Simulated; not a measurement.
# Mg2Cd3Te5: properties of a relaxed candidate, part 4 of 4

This session takes a relaxed cell of Mg2Cd3Te5 and sets out to compute bands, density of states and charges, tighten the relaxation and test it by its phonons.

DFT PBE, scalar-relativistic, plane waves, PAW. Earlier steps stand in the parts before.

## 5. Linear response at Γ

Input file input.yaml:

```yaml
crystal:
  lattice:
    - [2.3270675878, 1.3435330982, 18.9386877101]
    - [-2.3270675878, 1.3435330982, 18.9386877101]
    - [0.0, -2.6870661964, 18.9386877101]
  atoms:
    - { symbol: Mg, position: [0.9998729521, 0.9998729521, 0.9998729521] }
    - { symbol: Mg, position: [0.799446393, 0.799446393, 0.799446393] }
    - { symbol: Cd, position: [0.6005333625, 0.6005333625, 0.6005333625] }
    - { symbol: Cd, position: [0.1996779044, 0.1996779044, 0.1996779044] }
    - { symbol: Cd, position: [0.4001827892, 0.4001827892, 0.4001827892] }
    - { symbol: Te, position: [0.6510142432, 0.6510142432, 0.6510142432] }
    - { symbol: Te, position: [0.2500309428, 0.2500309428, 0.2500309428] }
    - { symbol: Te, position: [0.8491098713, 0.8491098713, 0.8491098713] }
    - { symbol: Te, position: [0.4506027672, 0.4506027672, 0.4506027672] }
    - { symbol: Te, position: [0.0495287742, 0.0495287742, 0.0495287742] }
basis:
  ecutwfc: 420
kpoints:
  mp_grid: { grid: [6, 6, 6] }
hamiltonian:
  xc: pbe
scf:
  occupations: { method: fixed }
output:
  eigenvalues: true
phonons:
  method: dfpt
  dielectric: true
  rigid_motions: translations
  eigenvectors: true
```

On the command line:

```
$ dft run input.yaml --threads 4 --pin off --max-ram 8192MiB --backend cpu --events-out ev --progress --plain --runs-dir out
```

The log of the run:

```text
Warning: RAYON_NUM_THREADS=4 ignored (pool sized by the plan → 4); use --threads N
Engine: dft, x86_64-unknown-linux-gnu
Pseudopotentials: kind: paw
Pseudopotential: Mg, paw, valence charge 10, recommended cutoff 420 eV (normal), Mg.paw
Pseudopotential: Cd, paw, valence charge 20, recommended cutoff 420 eV (normal), Cd.paw
Pseudopotential: Te, paw, valence charge 16, recommended cutoff 420 eV (normal), Te.paw
Functional definition: PBE
  parameter kappa = 0.804
  parameter beta = 0.06672455060314922
  exchange = pbe_x(kappa = kappa, mu = beta*pi^2/3)
  correlation = pbe_c(beta = beta)
Crystal: 10 atoms, lattice volume = 355.270 Å³
Basis set: ecut = 420 eV, 6963 PW (Γ), exchange–correlation on 256×256×256 points (8 copies of the dense FFT grid, shifted against one another)
Bands: 96, of which v1, the nominal top of the filled ones, is band 80 counted from 1 (79 counted from 0)
Symmetry: 6 space group operations
k-points: 68 of 216 (irreducible under 2 space group operations, time reversal used)
Non-local potential: Mg, projectors of the file, l = 0: 3, l = 1: 2, l = 2: 1
Non-local potential: Cd, projectors of the file, l = 0: 3, l = 1: 2, l = 2: 2, l = 3: 1
Non-local potential: Te, projectors of the file, l = 0: 2, l = 1: 2, l = 2: 2, l = 3: 2
PAW form: soft (Blöchl's): semilocal exchange-correlation on the pseudo side does not see the compensation charge
PAW one-centre angular grid: Mg, 110 points (default); XC on 64 Gauss nodes
PAW one-centre angular grid: Cd, 590 points (default); XC on 64 Gauss nodes
PAW one-centre angular grid: Te, 590 points (default); XC on 64 Gauss nodes
Initial density: superposition of atomic densities (neutral atoms: chi_scale 0, normalization atom), corrected by the library's trained network
Initial wavefunctions: pseudopotential atomic-orbital guess
Functional: x = pbe(κ = 0.804, μ = 0.2195149727645171), c = pbe(β = 0.06672455060314922)
SCF iter   1: F=—  HF=-63517.038640 eV  |F-HF|=—  |Δ(HF+E_count)|=         —  Δρ=1.24e-3  dr2=2.29e-2  ethr=1.77e-3  ⟨swp⟩=5.0  Hψ=19897  notcnv=0  defer=928
preconditioner: auto → Resta (q_TF=auto, 2.389 Å⁻¹)  ε∞=3.6  [insulator: Δε(μ)=1.009 eV  Ē_g=10.205 eV  n_scr=80 (ndim 8)  ℏωp=16.5 eV  f_vac=0.178  ε∞_Penn≈3.6]
SCF iter   2: F=—  HF=-63517.035362 eV  |F-HF|=—  |Δ(HF+E_count)|=   3.28e-3  Δρ=6.47e-4  dr2=4.23e-3  ethr=1.43e-5  ⟨swp⟩=2.9  Hψ=11809  notcnv=0  defer=952
SCF iter   3: F=—  HF=-63517.034833 eV  |F-HF|=—  |Δ(HF+E_count)|=   5.29e-4  Δρ=2.08e-4  dr2=3.97e-4  ethr=2.64e-6  ⟨swp⟩=2.0  Hψ=8375  notcnv=0  defer=952
SCF iter   4: F=—  HF=-63517.034951 eV  |F-HF|=—  |Δ(HF+E_count)|=   1.18e-4  Δρ=9.04e-5  dr2=6.14e-5  ethr=2.48e-7  ⟨swp⟩=2.0  Hψ=7495  notcnv=0  defer=952
SCF iter   5: F=—  HF=-63517.035002 eV  |F-HF|=—  |Δ(HF+E_count)|=   5.15e-5  Δρ=2.89e-5  dr2=7.46e-6  ethr=3.84e-8  ⟨swp⟩=2.0  Hψ=8317  notcnv=0  defer=915
SCF iter   6: F=—  HF=-63517.035230 eV  |F-HF|=—  |Δ(HF+E_count)|=   2.28e-4  Δρ=1.39e-5  dr2=1.94e-6  ethr=4.66e-9  ⟨swp⟩=2.0  Hψ=10236  notcnv=0  defer=652
SCF iter   7: F=—  HF=-63517.035231 eV  |F-HF|=—  |Δ(HF+E_count)|=   9.31e-7  Δρ=5.00e-6  dr2=1.43e-7  ethr=1.21e-9  ⟨swp⟩=2.0  Hψ=7963  notcnv=0  defer=654
SCF iter   8: F=—  HF=-63517.035231 eV  |F-HF|=—  |Δ(HF+E_count)|=   2.32e-7  Δρ=1.94e-6  dr2=1.66e-8  ethr=8.92e-11  ⟨swp⟩=2.0  Hψ=10987  notcnv=0  defer=657
SCF iter   9: F=—  HF=-63517.035231 eV  |F-HF|=—  |Δ(HF+E_count)|=   1.97e-8  Δρ=5.03e-7  dr2=1.11e-9  ethr=1.04e-11  ⟨swp⟩=2.0  Hψ=11192  notcnv=0  defer=657
SCF iter  10: F=—  HF=-63517.035231 eV  |F-HF|=—  |Δ(HF+E_count)|=   2.25e-9  Δρ=2.39e-7  dr2=2.38e-10  ethr=1.00e-12  ⟨swp⟩=2.0  Hψ=11192  notcnv=0  defer=657
SCF iter  11: F=-63517.035231 eV  HF=-63517.035231 eV  |F-HF|=5.82e-11  |Δ(HF+E_count)|=  1.96e-10  Δρ=6.05e-8  dr2=2.53e-11  ethr=1.00e-12  ⟨swp⟩=16.7  Hψ=47396  notcnv=0
SCF 1 converged in 11 iterations: F = -63517.035231 eV  dr2 = 2.53e-11
NSCF: frozen V_eff on 5 k-points
DFPT response loops at Γ: preconditioner auto → none (the input reference at scf.mixing.eps_inf says where Resta's filter doesn't serve); β = 0.50; Broyden in place of MSR1
the run's response loops start from zero, take more passes and end by a threshold: the memory limit or budget leaves too little room for the subspace of the ground state's own states beside the solves, or none could be made (phonons.method)
Step cancelled. What follows is not a result of the run: it is the report of the last solve that finished, which converged after 11 SCF iterations.
Free energy (F): -63517.035231 eV
Harris-Foulkes:  -63517.035231 eV  (|F-HF|=5.82e-11)
Internal energy: -63517.035231 eV  (E = F + TS)
E sigma→0 (E₀):  -63517.035231 eV
Fermi energy:    5.731017 eV
--- Per-component energies (eV) ---
  E_band       = -3811.172089
  E_kinetic    = 2565.600690
  E_local      = -24195.559584  (includes V_loc(G=0)·N_el)
  E_nonlocal   = -1258.443282
  E_hartree    = 11958.751997
  E_xc         = -1207.413510
  E_vxc        = -1257.396631  (∫ρ·V_xc dr)
  E_paw        = -36149.934379  (= ΣΔE_a)
  E_vpaw       = -3582.876375  (= ΣTr[D̂ρ^β])
  E_aug_tail   = -0.000893  (compensation charges beyond the density's cutoff)
  E_ewald      = -15230.036272
  E_smearing   = -0.000000  (= −TS)
  E_closure    = -0.000000  (closes the sum)
  Σ components = -63517.035231   (vs F -63517.035231, Δ=0.00e0)
--- Band table (eV; the first three rows and the last of 68) ---
  k-point 0: bands = ["-96.1398", "-96.1375", "-96.1297", "-69.8284", "-69.8248", "-57.2024", "-57.2024", "-57.2020", "-57.2000", "-57.2000", "-57.1996", "-57.1924", "-57.1919", "-57.1919", "-36.5845", "-36.5818", "-36.5818", "-36.5810", "-36.5782", "-36.5782", "-30.0384", "-30.0363", "-30.0363", "-30.0305", "-30.0305", "-29.9658", "-29.9658", "-29.9630", "-29.9630", "-29.9382", "-29.9382", "-29.9353", "-29.9353", "-29.9349", "-29.9320", "-29.8629", "-29.8606", "-29.8503", "-29.8503", "-29.8479", "-29.8479", "-29.8272", "-29.8272", "-29.8247", "-29.8247", "-4.9352", "-4.8129", "-4.7716", "-4.5332", "-4.4808", "-2.2266", "-2.2266", "-2.2131", "-2.2131", "-2.1955", "-2.1955", "-2.1509", "-2.0292", "-2.0292", "-2.0274", "-2.0274", "-2.0162", "-2.0162", "-2.0105", "-1.8885", "2.0977", "2.2347", "3.6358", "4.0853", "4.9442", "4.9442", "4.9774", "4.9774", "5.3933", "5.3933", "5.5576", "5.5576", "5.6404", "5.7310", "5.7310", "6.7975", "7.7058", "7.7458", "8.2757", "8.4816", "10.5582", "10.5796", "10.5796", "10.6605", "10.9126", "10.9126", "10.9341", "10.9341", "10.9661", "10.9661", "10.9776"]
  k-point 1: bands = ["-96.1398", "-96.1375", "-96.1297", "-69.8284", "-69.8248", "-57.2024", "-57.2024", "-57.2020", "-57.2000", "-57.2000", "-57.1996", "-57.1924", "-57.1919", "-57.1919", "-36.5845", "-36.5818", "-36.5818", "-36.5810", "-36.5782", "-36.5782", "-30.0383", "-30.0363", "-30.0362", "-30.0305", "-30.0305", "-29.9659", "-29.9657", "-29.9630", "-29.9629", "-29.9383", "-29.9382", "-29.9354", "-29.9353", "-29.9348", "-29.9320", "-29.8628", "-29.8606", "-29.8503", "-29.8503", "-29.8480", "-29.8479", "-29.8272", "-29.8271", "-29.8247", "-29.8246", "-4.8536", "-4.7454", "-4.6984", "-4.4773", "-4.4288", "-2.2096", "-2.1951", "-2.1861", "-2.1767", "-2.1758", "-2.1708", "-2.1069", "-2.0443", "-2.0361", "-2.0279", "-2.0277", "-2.0223", "-2.0135", "-1.9655", "-1.8354", "2.1594", "2.3364", "3.3625", "3.7116", "4.1573", "4.3243", "4.4239", "4.7090", "4.8148", "4.8335", "4.9926", "5.1133", "5.3982", "5.4587", "5.5226", "7.8897", "8.3415", "8.6021", "9.0182", "9.1744", "9.6818", "10.2360", "10.3951", "10.5787", "10.7155", "10.9841", "11.0049", "11.0122", "11.2949", "11.4099", "11.6129"]
  k-point 2: bands = ["-96.1398", "-96.1375", "-96.1297", "-69.8284", "-69.8248", "-57.2024", "-57.2024", "-57.2020", "-57.2001", "-57.2000", "-57.1996", "-57.1924", "-57.1919", "-57.1919", "-36.5845", "-36.5818", "-36.5818", "-36.5810", "-36.5783", "-36.5782", "-30.0382", "-30.0364", "-30.0362", "-30.0305", "-30.0303", "-29.9659", "-29.9655", "-29.9630", "-29.9627", "-29.9383", "-29.9382", "-29.9354", "-29.9353", "-29.9347", "-29.9319", "-29.8627", "-29.8604", "-29.8504", "-29.8503", "-29.8481", "-29.8479", "-29.8273", "-29.8269", "-29.8248", "-29.8244", "-4.6911", "-4.5984", "-4.5569", "-4.3532", "-4.3226", "-2.1795", "-2.1664", "-2.1626", "-2.1391", "-2.0981", "-2.0955", "-2.0510", "-2.0429", "-2.0310", "-2.0211", "-2.0203", "-2.0059", "-1.9170", "-1.8499", "-1.7093", "2.0652", "2.2345", "2.4413", "2.8166", "3.0101", "3.6124", "3.7583", "4.3563", "4.4352", "4.4814", "4.7734", "4.8721", "4.9499", "4.9778", "5.2163", "8.0672", "8.5535", "8.6956", "8.8862", "9.0038", "9.2476", "9.9074", "10.3220", "11.0120", "11.0374", "11.0499", "11.4568", "11.6254", "12.0848", "12.1265", "12.1334"]
  k-point 67: bands = ["-96.1398", "-96.1375", "-96.1297", "-69.8284", "-69.8248", "-57.2024", "-57.2024", "-57.2020", "-57.2000", "-57.2000", "-57.1996", "-57.1924", "-57.1919", "-57.1919", "-36.5845", "-36.5818", "-36.5818", "-36.5810", "-36.5782", "-36.5782", "-30.0384", "-30.0363", "-30.0363", "-30.0305", "-30.0305", "-29.9658", "-29.9658", "-29.9630", "-29.9630", "-29.9382", "-29.9382", "-29.9353", "-29.9353", "-29.9349", "-29.9320", "-29.8629", "-29.8606", "-29.8502", "-29.8502", "-29.8479", "-29.8479", "-29.8272", "-29.8272", "-29.8247", "-29.8247", "-4.9195", "-4.8647", "-4.7197", "-4.5640", "-4.4659", "-2.2266", "-2.2266", "-2.2131", "-2.2131", "-2.1955", "-2.1955", "-2.1468", "-2.0292", "-2.0292", "-2.0274", "-2.0274", "-2.0228", "-2.0162", "-2.0162", "-1.8798", "1.9169", "2.6675", "3.0589", "4.8581", "4.9329", "4.9329", "4.9931", "4.9931", "5.0176", "5.3714", "5.3714", "5.5905", "5.5905", "5.7154", "5.7154", "7.2719", "7.3818", "7.7896", "8.2781", "8.4400", "10.4711", "10.5695", "10.6901", "10.6901", "10.7192", "10.7192", "10.9269", "10.9269", "10.9850", "10.9850", "11.1242"]
End of that report.
Error: SIGTERM received: cancelled by the caller after 1 completed zone-centre DFPT responses
```

Wall time 33 min (4 threads of Intel Xeon Platinum 8259CL at 2.50GHz (Skylake/Cascade Lake), shared host).

Time ran out before the run ended; nothing from it is used below.

## 6. Results

The summary covers parts 1 to 4.

| quantity | value |
| --- | --- |
| gap | 1.07 eV, direct on the path |
| Bader charges | Mg +1.53, Cd +0.53, Te -1.28 to -0.53 e |

What this shows: The gap is 1.07 eV, with the valence top at Γ and the conduction bottom at Γ on the path. Of the projected weight, the top eV of the valence band is Te 5p (97 %), and the lowest eV of the conduction band Cd 5s (49 %) and Te 5p (27 %). Bader charges reach 1.5 e, yet ELF peaks on the Mg–Te line (0.88): the bond is polar, with a covalent part. Spin-orbit coupling is left out, which matters for the bands of Te.
